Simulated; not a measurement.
# MoNH (singlet): inputs that go wrong

2 inputs are run for MoNH (singlet) as typed; the log has to tell whether the result can be used and what must change.

Program: an electronic-structure code, Gaussian basis. Level of theory: the settings change from run to run. These are calculated values, not measurements.

20 further runs of the same task are left out: 8 that didn't finish, 12 set aside as unsound or not needed.

### 1 The system

The geometry is a PBE0/def2-TZVP stationary point (not a proven minimum) of the parent state, kept for this charge and spin. No spin-orbit coupling is included. Elements past krypton take def2 core potentials.

3 atoms, charge 0, spin multiplicity 1.

Atoms are counted from 1 here; the program's logs count them from 0.

Bond lengths: Mo1–N2 1.671 Å, N2–H3 1.015 Å. Angles: Mo1–N2–H3 180.0°.

### 2 Input 1

The input, in.yaml:

```yaml
crystal:
  periodic: [false, false, false]
  atoms:
    - {symbol: Mo, position_ang: [0.000000, 0.000000, 1.452433]}
    - {symbol: N, position_ang: [0.000000, 0.000000, -0.218867]}
    - {symbol: H, position_ang: [0.000000, 0.000000, -1.233567]}
basis:
  gaussian: {orbitals: def2-SVP}
correlation: {method: fic_mrcisd_q, electrons: outside_noble_gas, active_space: {window: {electrons: 6, orbitals: 2}}}
```

On the command line:

```bash
dft run in.yaml --threads 1 --pin off --events-out ev --progress --plain --max-ram 2393MiB
```

Standard output:

```text
Functional definition: HF
  name "HF"
  cite "Fock, Z. Phys. 61, 126 (1930) doi:10.1007/BF01340294"
  parent pbe
  exchange = exact_x
  correlation = 0
524 factors; integrals over basis functions are off by at most 1.2e-3 eV
mean field evaluation 1: about -3326.3034 eV, gradient 3.8e1 eV
mean field evaluation 2: about -3326.3115 eV, gradient 3.8e1 eV
mean field evaluation 4: about -3329.3739 eV, gradient 4.3e0 eV
mean field evaluation 8: about -3329.4467 eV, gradient 3.5e-1 eV
mean field evaluation 16: about -3304.8249 eV, gradient 5.4e1 eV
mean field evaluation 32: about -3322.1152 eV, gradient 2.0e-3 eV
mean field evaluation 64: about -3329.4423 eV, gradient 9.4e-1 eV
mean field evaluation 96: about -3327.6124 eV, gradient 1.7e-2 eV
mean field evaluation 128: about -3329.4388 eV, gradient 3.6e-1 eV
mean field -3329.44934976 eV, -122.3550068219 hartree, gradient 2.8e-6 eV, S^2 0.000000; 6 other end points of the search recorded, 0 dependent functions left out; unrestricted orbitals would lower it
reference -3329.44934976 eV, -122.3550068219 hartree; 11, 11 occupied and 39, 39 virtual orbitals, 524 factors
Error: 6 electrons in 2 orbitals form no window around the highest filled level of the reference
```

Wall time 0.96 s (1 thread of Arm Neoverse V2, shared host).

**Diagnosis.** The run stopped with an error. The active window can't be built from these electrons and orbitals. To mend it, choose counts that fit the spin, the electrons and the basis.

### 3 Input 2

The input, in.yaml:

```yaml
crystal:
  periodic: [false, false, false]
  atoms:
    - {symbol: Mo, position_ang: [0.000000, 0.000000, 1.452433]}
    - {symbol: N, position_ang: [0.000000, 0.000000, -0.218867]}
    - {symbol: H, position_ang: [0.000000, 0.000000, -1.233567]}
basis:
  gaussian: {orbitals: def2-mTZVP}
correlation: {active_space: {window: {electrons: 2, orbitals: 2}}}
magnetization: {spin_polarized: true, initial_magnetization: 0}
```

The command is unchanged.

Standard output:

```text
Error: invalid value for `correlation.active_space`: it starts from restricted Hartree–Fock orbitals; set hamiltonian.xc: hf without magnetization.spin_polarized
```

Run time: 0.03 s. Hardware: 1 thread of Arm Neoverse V2, shared host.

What is wrong: The run was refused. An active space is asked on unrestricted orbitals. Cure: drop spin_polarized: true.

### 4 Summary

```csv
input,level,ended,cause,time
1,"MRCISD+Q(6,2)/def2-SVP",stopped by an error,the active window can't be built from these electrons and orbitals,0.96 s
2,"CASSCF(2,2)/def2-mTZVP",refused,an active space is asked on unrestricted orbitals,0.03 s
```

1 stopped by an error, 1 refused.
